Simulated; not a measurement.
# TaW: fixed spin moment, part 3 of 4

Does TaW want a moment, and how stiff is it? The total moment is held at a row of values. The runs shown use PAW.

DFT LDA; a Materials Project cell. The steps go on from the part before.

## 8. Total moment held at 1 μB, PAW

input.yaml reads:

```yaml
crystal:
  lattice:
    - [1.61412879, -2.3070255, 0.0]
    - [1.61412879, 2.3070255, 0.0]
    - [0.0, 0.0, 4.52139841]
  atoms:
    - { symbol: Ta, position: [0.0, 0.0, 0.0], spin: 0.5 }
    - { symbol: W, position: [0.5, 0.5, 0.5], spin: 0.5 }
magnetization:
  spin_polarized: true
  initial_magnetization: 1.0
  spin_locking: { lock_magnetization: hard }
kpoints:
  mp_grid: { grid: [14, 14, 9] }
scf:
  occupations: { method: fermi_dirac, width: 0.05 }
  lower_state_search: "off"
hamiltonian:
  xc: lda
  pseudopotentials: { kind: paw }
output:
  forces: true
  stress: true
  eigenvalues: true
```

Command:

```console
> dft run input.yaml --threads 1 --pin off --max-ram 3072MiB --backend cpu --events-out ev --progress --plain --runs-dir out
```

The log of the run:

```text
Warning: output.stress: scf.convergence.dr2_threshold = 1e-7 eV (the SCF's general default) is looser than the 2e-10 eV advised for a printed stress (1e-10 eV for each atom of the cell: 2). What an SCF threshold leaves in a stress goes as its square root, and in the free energy as the threshold itself, and one threshold admits the most on a small cell: of the crystals measured, under no hybrid functional and no lock of the moments, on runs that ended without the residual-converged pass, on stresses that held no estimate of that error, the worst erred by over 100 MPa in a component at 1e-7 eV an atom and by under 5 at 1e-10. Set scf.convergence.dr2_threshold to 2e-10 eV or tighter. The threshold is an SCF's pass mark: one that does not reach it within its budget of iterations ends unconverged, or closes short of it on a stop that the run arms, and scf.convergence.dr2_threshold's page says what that costs each kind of run
Engine: dft
Pseudopotentials: kind: paw
Pseudopotential: Ta, paw, valence charge 13, recommended cutoff 420 eV (normal)
Pseudopotential: W, paw, valence charge 14, recommended cutoff 420 eV (normal)
Functional definition: SPW92
  exchange = slater_x
  correlation = pw_c
Crystal: 2 atoms, lattice volume = 33.674 Å³
Basis set: ecut = 420 eV, 649 PW (Γ)
Bands: 18, of which v1, the nominal top of the filled ones, is band 14 counted from 1 (13 counted from 0)
Symmetry: 8 space group operations
Space group: Cmmm (ITA 65), of the structure as read, at distance tolerance 3.2e-5 Å
Magnetic group: BNS 65.481 (UNI 579), of the structure as read, at distance tolerance 3.2e-5 Å
k-points: 285 of 1764
Non-local potential: Ta, projectors of the file, l = 0: 3, l = 1: 2, l = 2: 2, l = 3: 1
Non-local potential: W, projectors of the file, l = 0: 3, l = 1: 2, l = 2: 2, l = 3: 1
PAW form: soft (Blöchl's): semilocal exchange-correlation on the pseudo side does not see the compensation charge
PAW frozen core: Ta, regenerated for the run's functional, and the local potential with it (the file was generated under x = pbe(κ = 0.804, μ = 0.2195149727645171), c = pbe(β = 0.06672455060314922))
PAW frozen core: W, regenerated for the run's functional, and the local potential with it (the file was generated under x = pbe(κ = 0.804, μ = 0.2195149727645171), c = pbe(β = 0.06672455060314922))
PAW one-centre angular grid: Ta, 590 points (default); XC on 64 Gauss nodes
PAW one-centre angular grid: W, 590 points (default); XC on 64 Gauss nodes
Initial density: superposition of atomic densities (chi_scale 0.1, normalization cell, long waves kept (reshape's long-wave potential 0.00 eV rms))
Starting moments: Σ|m| = 1 μB on 2 of 2 sites
Initial wavefunctions: pseudopotential atomic-orbital guess
Functional: x = slater, c = lda
SCF iter   1: F=—  HF=-19815.392461 eV  |F-HF|=—  |Δ(HF+E_count)|=         —  Δρ=7.31e-2 (↑7.31e-2 ↓7.14e-2)  dr2=2.22e1  dr2_m=6.93e-2  M=1.000 μB ∫|m|=1.000 μB  β_m=0.30  ethr=3.10e-3  ⟨swp⟩=5.6  Hψ=43425  notcnv=0
preconditioner: auto → none  [metal: Δε(μ)=0.006 eV  Ē_g=5.848 eV  σ=0.050 eV  W_gap=0.03  n_scr=6 (ndim 8)  ℏωp=21.2 eV  f_vac=0.000  D(μ)=1.38/eV (n_scr^D=8)  sad-step TF]
SCF iter   2: F=—  HF=-19813.027559 eV  |F-HF|=—  |Δ(HF+E_count)|=    2.36e0  Δρ=4.01e-2 (↑4.01e-2 ↓3.60e-2)  dr2=5.46e0  dr2_m=3.38e-2  M=1.000 μB ∫|m|=1.000 μB  β_m=0.44  ethr=3.10e-3  ⟨swp⟩=2.9  Hψ=21148  notcnv=0  defer=71
SCF iter   3: F=—  HF=-19812.233488 eV  |F-HF|=—  |Δ(HF+E_count)|=   7.94e-1  Δρ=8.70e-3 (↑6.85e-3 ↓8.70e-3)  dr2=3.20e-2  dr2_m=6.56e-3  M=1.000 μB ∫|m|=1.000 μB  β_m=0.51  ethr=3.10e-3  ⟨swp⟩=3.1  Hψ=25798  notcnv=0  defer=72
SCF iter   4: F=—  HF=-19812.240366 eV  |F-HF|=—  |Δ(HF+E_count)|=   6.88e-3  Δρ=3.38e-3 (↑3.10e-3 ↓3.38e-3)  dr2=3.69e-3  dr2_m=1.63e-3  M=1.000 μB ∫|m|=1.000 μB  β_m=0.59  ethr=1.18e-4  ⟨swp⟩=2.3  Hψ=20830  notcnv=0  defer=79
SCF iter   5: F=—  HF=-19812.242766 eV  |F-HF|=—  |Δ(HF+E_count)|=   2.40e-3  Δρ=1.11e-3 (↑1.11e-3 ↓4.45e-4)  dr2=1.38e-3  dr2_m=1.11e-4  M=1.000 μB ∫|m|=1.000 μB  β_m=0.59  ethr=1.37e-5  ⟨swp⟩=2.0  Hψ=17849  notcnv=0  defer=79
SCF iter   6: F=—  HF=-19812.242739 eV  |F-HF|=—  |Δ(HF+E_count)|=   2.64e-5  Δρ=3.79e-4 (↑1.62e-4 ↓3.79e-4)  dr2=6.78e-5  dr2_m=2.02e-5  M=1.000 μB ∫|m|=1.000 μB  β_m=0.65  ethr=5.10e-6  ⟨swp⟩=1.7  Hψ=11311  notcnv=0  defer=79
SCF iter   7: F=—  HF=-19812.242750 eV  |F-HF|=—  |Δ(HF+E_count)|=   1.09e-5  Δρ=1.24e-4 (↑1.24e-4 ↓9.76e-5)  dr2=1.79e-6  dr2_m=3.61e-6  M=1.000 μB ∫|m|=1.000 μB  β_m=0.73  ethr=2.51e-7  ⟨swp⟩=1.6  Hψ=12006  notcnv=0  defer=79
SCF iter   8: F=—  HF=-19812.242754 eV  |F-HF|=—  |Δ(HF+E_count)|=   4.09e-6  Δρ=2.50e-5 (↑2.45e-5 ↓2.50e-5)  dr2=1.09e-8  dr2_m=1.85e-7  M=1.000 μB ∫|m|=1.000 μB  β_m=0.83  ethr=3.70e-10  ⟨swp⟩=4.3  Hψ=44561  notcnv=0
iter 9 did not close the SCF: its close was put off for a magnetic moment that had not settled (scf_convergence_deferred on its scf_iter line)
SCF iter   9: F=-19812.242755 eV  HF=-19812.242755 eV  |F-HF|=3.27e-11  |Δ(HF+E_count)|=   2.20e-7  Δρ=2.28e-6 (↑2.17e-6 ↓2.28e-6)  dr2=1.08e-9  dr2_m=1.17e-9  M=1.000 μB ∫|m|=1.000 μB  β_m=0.82  ethr=4.04e-11  ⟨swp⟩=4.4  Hψ=32293  notcnv=0
SCF iter  10: F=-19812.242755 eV  HF=-19812.242755 eV  |F-HF|=3.78e-10  |Δ(HF+E_count)|=  7.64e-10  Δρ=6.51e-7 (↑6.51e-7 ↓3.73e-7)  dr2=4.64e-10  dr2_m=3.44e-11  M=1.000 μB ∫|m|=1.000 μB  ethr=4.00e-12  ⟨swp⟩=1.0  Hψ=30411  notcnv=0
SCF 1 converged in 10 iterations: F = -19812.242755 eV  dr2 = 4.64e-10
SCF converged after 10 iterations
Stability checked in part: among states of this total moment the steps that led to this state did not find it unstable. No probe was made; neither looks for a lower state of another moment (fixed_total_moment; see scf.lower_state_search)
Magnetization: 1.0000 μB (14.0000 up, 13.0000 down)
Absolute magnetization: 1.0000 μB (∫|ρ↑−ρ↓|, with the PAW one-centre terms)
Spin contamination: 0.0002 ħ² per cell (⟨S²⟩ above its minimum at these occupations)
Per-site moments (μB) at R_I (Å): [(0.33476256136857413, 1.1458424856100564), (0.30282749448749124, 1.1458424856100564)]
Free energy (F): -19812.242755 eV
Harris-Foulkes:  -19812.242755 eV  (|F-HF|=3.78e-10)
Internal energy: -19812.228104 eV  (E = F + TS)
E sigma→0 (E₀):  -19812.235429 eV
Entropy (-TS):   -0.014651 eV (-7.325 meV/atom)
Fermi energy:    20.332030 (↑ 21.018726, ↓ 19.645333) eV
--- Per-component energies (eV) ---
  E_band       = -194.104058
  E_kinetic    = 817.152934
  E_local      = -1168.157481  (includes V_loc(G=0)·N_el)
  E_nonlocal   = 27.571796
  E_hartree    = 410.477010
  E_xc         = -481.905999
  E_vxc        = -443.065599  (∫ρ·V_xc dr)
  E_paw        = -16458.794408  (= ΣΔE_a)
  E_vpaw       = -248.559588  (= ΣTr[D̂ρ^β])
  E_aug_tail   = 0.000078  (compensation charges beyond the density's cutoff)
  E_ewald      = -2959.114090
  E_core_change = 0.542056  (= ΣΔE_core)
  E_smearing   = -0.014651  (= −TS)
  E_closure    = 0.000000  (closes the sum)
  Σ components = -19812.242755   (vs F -19812.242755, Δ=0.00e0)
--- Forces (eV/Å), atoms counted from 1 ---
  atom   1  Ta     0.00000000     0.00000000     0.00000000
  atom   2  W      0.00000000     0.00000000     0.00000000
  max |Σ_I F_I| component: 0.00e0 eV/Å
--- Stress (GPa, compression-positive) ---
       -7.987428       0.000000       0.000000
        0.000000      -8.894029       0.000000
        0.000000       0.000000      -6.532174
  P = ⅓ Tr σ = -7.8045 GPa (-78.045 kbar)
--- Band table (eV; the first three rows and the last of 570) ---
  k-point 0 ↑: bands = ["-53.3949", "-47.1044", "-17.7781", "-17.3641", "-17.1854", "-13.6254", "-13.2660", "-13.0801", "11.4164", "14.8408", "17.5485", "19.6641", "19.8262", "20.1021", "21.6169", "22.5902", "22.8270", "23.7318"]
  k-point 1 ↑: bands = ["-53.3949", "-47.1045", "-17.7686", "-17.3632", "-17.1854", "-13.6416", "-13.2680", "-13.0801", "11.5646", "14.8532", "17.6018", "19.8067", "19.8226", "20.0101", "21.1429", "22.6098", "22.8098", "23.6570"]
  k-point 2 ↑: bands = ["-53.3947", "-47.1049", "-17.7442", "-17.3609", "-17.1854", "-13.6829", "-13.2731", "-13.0800", "11.9927", "14.8434", "17.7559", "19.7483", "19.7606", "20.2273", "20.3138", "22.3737", "22.7672", "23.4967"]
  k-point 284 ↓: bands = ["-53.1762", "-46.8341", "-17.8855", "-17.5400", "-17.3624", "-14.0436", "-13.5501", "-13.3661", "16.3370", "16.7874", "17.1961", "18.1212", "19.9800", "20.9674", "21.4821", "22.0072", "25.7778", "27.6782"]
```

It took 21 s on 1 thread of Arm Neoverse V2, shared host; peak memory 0.5 GiB.

Result: total moment 1.00 μB; site moments Ta1 0.33, W2 0.30 μB; pressure -7.80 GPa; no gap.

## 9. Total moment held at 1.6 μB, PAW

input.yaml: that of step 8 with these lines changed.

```diff
@@ -6,7 +6,7 @@
   atoms:
-    - { symbol: Ta, position: [0.0, 0.0, 0.0], spin: 0.5 }
-    - { symbol: W, position: [0.5, 0.5, 0.5], spin: 0.5 }
+    - { symbol: Ta, position: [0.0, 0.0, 0.0], spin: 0.8 }
+    - { symbol: W, position: [0.5, 0.5, 0.5], spin: 0.8 }
 magnetization:
   spin_polarized: true
-  initial_magnetization: 1.0
+  initial_magnetization: 1.6
   spin_locking: { lock_magnetization: hard }
```

Command:

```console
> dft run input.yaml --threads 1 --pin off --max-ram 3072MiB --backend cpu --events-out ev --progress --plain --runs-dir out
```

The log of the run:

```text
Warning: output.stress: scf.convergence.dr2_threshold = 1e-7 eV (the SCF's general default) is looser than the 2e-10 eV advised for a printed stress (1e-10 eV for each atom of the cell: 2). What an SCF threshold leaves in a stress goes as its square root, and in the free energy as the threshold itself, and one threshold admits the most on a small cell: of the crystals measured, under no hybrid functional and no lock of the moments, on runs that ended without the residual-converged pass, on stresses that held no estimate of that error, the worst erred by over 100 MPa in a component at 1e-7 eV an atom and by under 5 at 1e-10. Set scf.convergence.dr2_threshold to 2e-10 eV or tighter. The threshold is an SCF's pass mark: one that does not reach it within its budget of iterations ends unconverged, or closes short of it on a stop that the run arms, and scf.convergence.dr2_threshold's page says what that costs each kind of run
Engine: dft
Pseudopotentials: kind: paw
Pseudopotential: Ta, paw, valence charge 13, recommended cutoff 420 eV (normal)
Pseudopotential: W, paw, valence charge 14, recommended cutoff 420 eV (normal)
Functional definition: SPW92
  exchange = slater_x
  correlation = pw_c
Crystal: 2 atoms, lattice volume = 33.674 Å³
Basis set: ecut = 420 eV, 649 PW (Γ)
Bands: 19, of which v1, the nominal top of the filled ones, is band 14 counted from 1 (13 counted from 0)
Symmetry: 8 space group operations
Space group: Cmmm (ITA 65), of the structure as read, at distance tolerance 3.2e-5 Å
Magnetic group: BNS 65.481 (UNI 579), of the structure as read, at distance tolerance 3.2e-5 Å
k-points: 285 of 1764
Non-local potential: Ta, projectors of the file, l = 0: 3, l = 1: 2, l = 2: 2, l = 3: 1
Non-local potential: W, projectors of the file, l = 0: 3, l = 1: 2, l = 2: 2, l = 3: 1
PAW form: soft (Blöchl's): semilocal exchange-correlation on the pseudo side does not see the compensation charge
PAW frozen core: Ta, regenerated for the run's functional, and the local potential with it (the file was generated under x = pbe(κ = 0.804, μ = 0.2195149727645171), c = pbe(β = 0.06672455060314922))
PAW frozen core: W, regenerated for the run's functional, and the local potential with it (the file was generated under x = pbe(κ = 0.804, μ = 0.2195149727645171), c = pbe(β = 0.06672455060314922))
PAW one-centre angular grid: Ta, 590 points (default); XC on 64 Gauss nodes
PAW one-centre angular grid: W, 590 points (default); XC on 64 Gauss nodes
Initial density: superposition of atomic densities (chi_scale 0.1, normalization cell, long waves kept (reshape's long-wave potential 0.00 eV rms))
Starting moments: Σ|m| = 1.6 μB on 2 of 2 sites
Initial wavefunctions: pseudopotential atomic-orbital guess
Functional: x = slater, c = lda
SCF iter   1: F=—  HF=-19814.855348 eV  |F-HF|=—  |Δ(HF+E_count)|=         —  Δρ=7.69e-2 (↑7.69e-2 ↓7.20e-2)  dr2=2.25e1  dr2_m=1.67e-1  M=1.600 μB ∫|m|=1.600 μB  β_m=0.30  ethr=3.10e-3  ⟨swp⟩=5.6  Hψ=46154  notcnv=0
preconditioner: auto → none  [metal: Δε(μ)=0.004 eV  Ē_g=6.346 eV  σ=0.050 eV  W_gap=0.02  n_scr=6 (ndim 8)  ℏωp=21.2 eV  f_vac=0.000  D(μ)=1.75/eV (n_scr^D=22)  sad-step TF]
SCF iter   2: F=—  HF=-19812.479199 eV  |F-HF|=—  |Δ(HF+E_count)|=    2.38e0  Δρ=4.27e-2 (↑4.27e-2 ↓3.76e-2)  dr2=5.64e0  dr2_m=8.38e-2  M=1.600 μB ∫|m|=1.600 μB  β_m=0.45  ethr=3.10e-3  ⟨swp⟩=2.7  Hψ=21820  notcnv=0  defer=339
SCF iter   3: F=—  HF=-19811.739437 eV  |F-HF|=—  |Δ(HF+E_count)|=   7.40e-1  Δρ=1.19e-2 (↑7.48e-3 ↓1.19e-2)  dr2=9.48e-2  dr2_m=1.49e-2  M=1.600 μB ∫|m|=1.600 μB  β_m=0.51  ethr=3.10e-3  ⟨swp⟩=2.9  Hψ=24501  notcnv=0  defer=342
SCF iter   4: F=—  HF=-19811.745448 eV  |F-HF|=—  |Δ(HF+E_count)|=   6.01e-3  Δρ=4.93e-3 (↑4.93e-3 ↓3.83e-3)  dr2=1.16e-2  dr2_m=3.64e-3  M=1.600 μB ∫|m|=1.600 μB  β_m=0.60  ethr=3.51e-4  ⟨swp⟩=2.2  Hψ=16711  notcnv=0  defer=336
SCF iter   5: F=—  HF=-19811.748087 eV  |F-HF|=—  |Δ(HF+E_count)|=   2.64e-3  Δρ=9.49e-4 (↑9.49e-4 ↓9.03e-4)  dr2=2.01e-4  dr2_m=2.15e-4  M=1.600 μB ∫|m|=1.600 μB  β_m=0.60  ethr=4.30e-5  ⟨swp⟩=1.6  Hψ=13699  notcnv=0  defer=335
SCF iter   6: F=—  HF=-19811.748341 eV  |F-HF|=—  |Δ(HF+E_count)|=   2.54e-4  Δρ=4.53e-4 (↑2.10e-4 ↓4.53e-4)  dr2=7.97e-5  dr2_m=3.16e-5  M=1.600 μB ∫|m|=1.600 μB  β_m=0.71  ethr=7.43e-7  ⟨swp⟩=2.4  Hψ=18373  notcnv=0  defer=335
SCF iter   7: F=—  HF=-19811.748365 eV  |F-HF|=—  |Δ(HF+E_count)|=   2.43e-5  Δρ=1.08e-4 (↑1.08e-4 ↓9.44e-5)  dr2=1.36e-6  dr2_m=2.94e-6  M=1.600 μB ∫|m|=1.600 μB  β_m=0.73  ethr=2.95e-7  ⟨swp⟩=1.5  Hψ=12460  notcnv=0  defer=335
SCF iter   8: F=—  HF=-19811.748368 eV  |F-HF|=—  |Δ(HF+E_count)|=   3.19e-6  Δρ=3.31e-5 (↑2.18e-5 ↓3.31e-5)  dr2=4.61e-7  dr2_m=2.01e-7  M=1.600 μB ∫|m|=1.600 μB  β_m=0.84  ethr=3.70e-10  ⟨swp⟩=9.0  Hψ=51416  notcnv=0
iter 9 did not close the SCF: its close was put off for a magnetic moment that had not settled (scf_convergence_deferred on its scf_iter line)
SCF iter   9: F=-19811.748368 eV  HF=-19811.748368 eV  |F-HF|=3.71e-8  |Δ(HF+E_count)|=   1.22e-7  Δρ=4.41e-6 (↑4.41e-6 ↓3.95e-6)  dr2=4.44e-8  dr2_m=1.35e-9  M=1.600 μB ∫|m|=1.600 μB  β_m=0.78  ethr=3.70e-10  ⟨swp⟩=2.9  Hψ=36452  notcnv=0
SCF iter  10: F=-19811.748368 eV  HF=-19811.748368 eV  |F-HF|=2.28e-9  |Δ(HF+E_count)|=   8.61e-9  Δρ=1.25e-6 (↑1.24e-6 ↓1.25e-6)  dr2=2.85e-9  dr2_m=1.67e-10  M=1.600 μB ∫|m|=1.600 μB  ethr=1.64e-10  ⟨swp⟩=2.1  Hψ=30250  notcnv=0
SCF 1 converged in 10 iterations: F = -19811.748368 eV  dr2 = 2.85e-9
SCF converged after 10 iterations
Stability checked in part: among states of this total moment the steps that led to this state did not find it unstable. No probe was made; neither looks for a lower state of another moment (fixed_total_moment; see scf.lower_state_search)
Magnetization: 1.6000 μB (14.3000 up, 12.7000 down)
Absolute magnetization: 1.6000 μB (∫|ρ↑−ρ↓|, with the PAW one-centre terms)
Spin contamination: 0.0003 ħ² per cell (⟨S²⟩ above its minimum at these occupations)
Per-site moments (μB) at R_I (Å): [(0.5264390130510087, 1.1458424856100564), (0.5168121166669485, 1.1458424856100564)]
Free energy (F): -19811.748368 eV
Harris-Foulkes:  -19811.748368 eV  (|F-HF|=2.28e-9)
Internal energy: -19811.730802 eV  (E = F + TS)
E sigma→0 (E₀):  -19811.739585 eV
Entropy (-TS):   -0.017567 eV (-8.783 meV/atom)
Fermi energy:    20.468031 (↑ 21.424992, ↓ 19.511070) eV
--- Per-component energies (eV) ---
  E_band       = -192.928097
  E_kinetic    = 818.039392
  E_local      = -1169.358442  (includes V_loc(G=0)·N_el)
  E_nonlocal   = 27.914327
  E_hartree    = 411.194789
  E_xc         = -482.030833
  E_vxc        = -443.242388  (∫ρ·V_xc dr)
  E_paw        = -16458.918078  (= ΣΔE_a)
  E_vpaw       = -248.669835  (= ΣTr[D̂ρ^β])
  E_aug_tail   = 0.000078  (compensation charges beyond the density's cutoff)
  E_ewald      = -2959.114090
  E_core_change = 0.542056  (= ΣΔE_core)
  E_smearing   = -0.017567  (= −TS)
  E_closure    = 0.000000  (closes the sum)
  Σ components = -19811.748368   (vs F -19811.748368, Δ=0.00e0)
--- Forces (eV/Å), atoms counted from 1 ---
  atom   1  Ta     0.00000000     0.00000000     0.00000000
  atom   2  W      0.00000000     0.00000000     0.00000000
  max |Σ_I F_I| component: 0.00e0 eV/Å
--- Stress (GPa, compression-positive) ---
       -5.510225       0.000000       0.000000
        0.000000      -6.358256       0.000000
        0.000000       0.000000      -3.647333
  P = ⅓ Tr σ = -5.1719 GPa (-51.719 kbar)
--- Band table (eV; the first three rows and the last of 570) ---
  k-point 0 ↑: bands = ["-53.3602", "-47.1448", "-17.7895", "-17.3414", "-17.1556", "-13.6765", "-13.3228", "-13.1387", "11.3346", "14.7660", "17.4955", "19.5897", "19.7585", "20.0258", "21.5360", "22.5658", "22.7941", "23.6515", "24.4032"]
  k-point 1 ↑: bands = ["-53.3602", "-47.1449", "-17.7797", "-17.3405", "-17.1556", "-13.6930", "-13.3249", "-13.1386", "11.4832", "14.7782", "17.5498", "19.7329", "19.7535", "19.9326", "21.0667", "22.5851", "22.7767", "23.5730", "24.3514"]
  k-point 2 ↑: bands = ["-53.3600", "-47.1453", "-17.7548", "-17.3380", "-17.1556", "-13.7350", "-13.3302", "-13.1386", "11.9124", "14.7673", "17.7072", "19.6740", "19.6792", "20.1551", "20.2418", "22.3517", "22.7334", "23.4097", "24.2268"]
  k-point 284 ↓: bands = ["-53.0448", "-46.7903", "-17.7346", "-17.3974", "-17.2428", "-13.9861", "-13.4925", "-13.3145", "16.4567", "16.8625", "17.2934", "18.2075", "20.0976", "21.0749", "21.5745", "22.0853", "25.9332", "27.7565", "27.8954"]
```

Wall time 22 s (1 thread of Arm Neoverse V2, shared host); peak memory 0.52 GiB.

Result: total moment 1.60 μB; site moments Ta1 0.53, W2 0.52 μB; pressure -5.17 GPa; no gap.

(Part 3 of 4 ends here.)
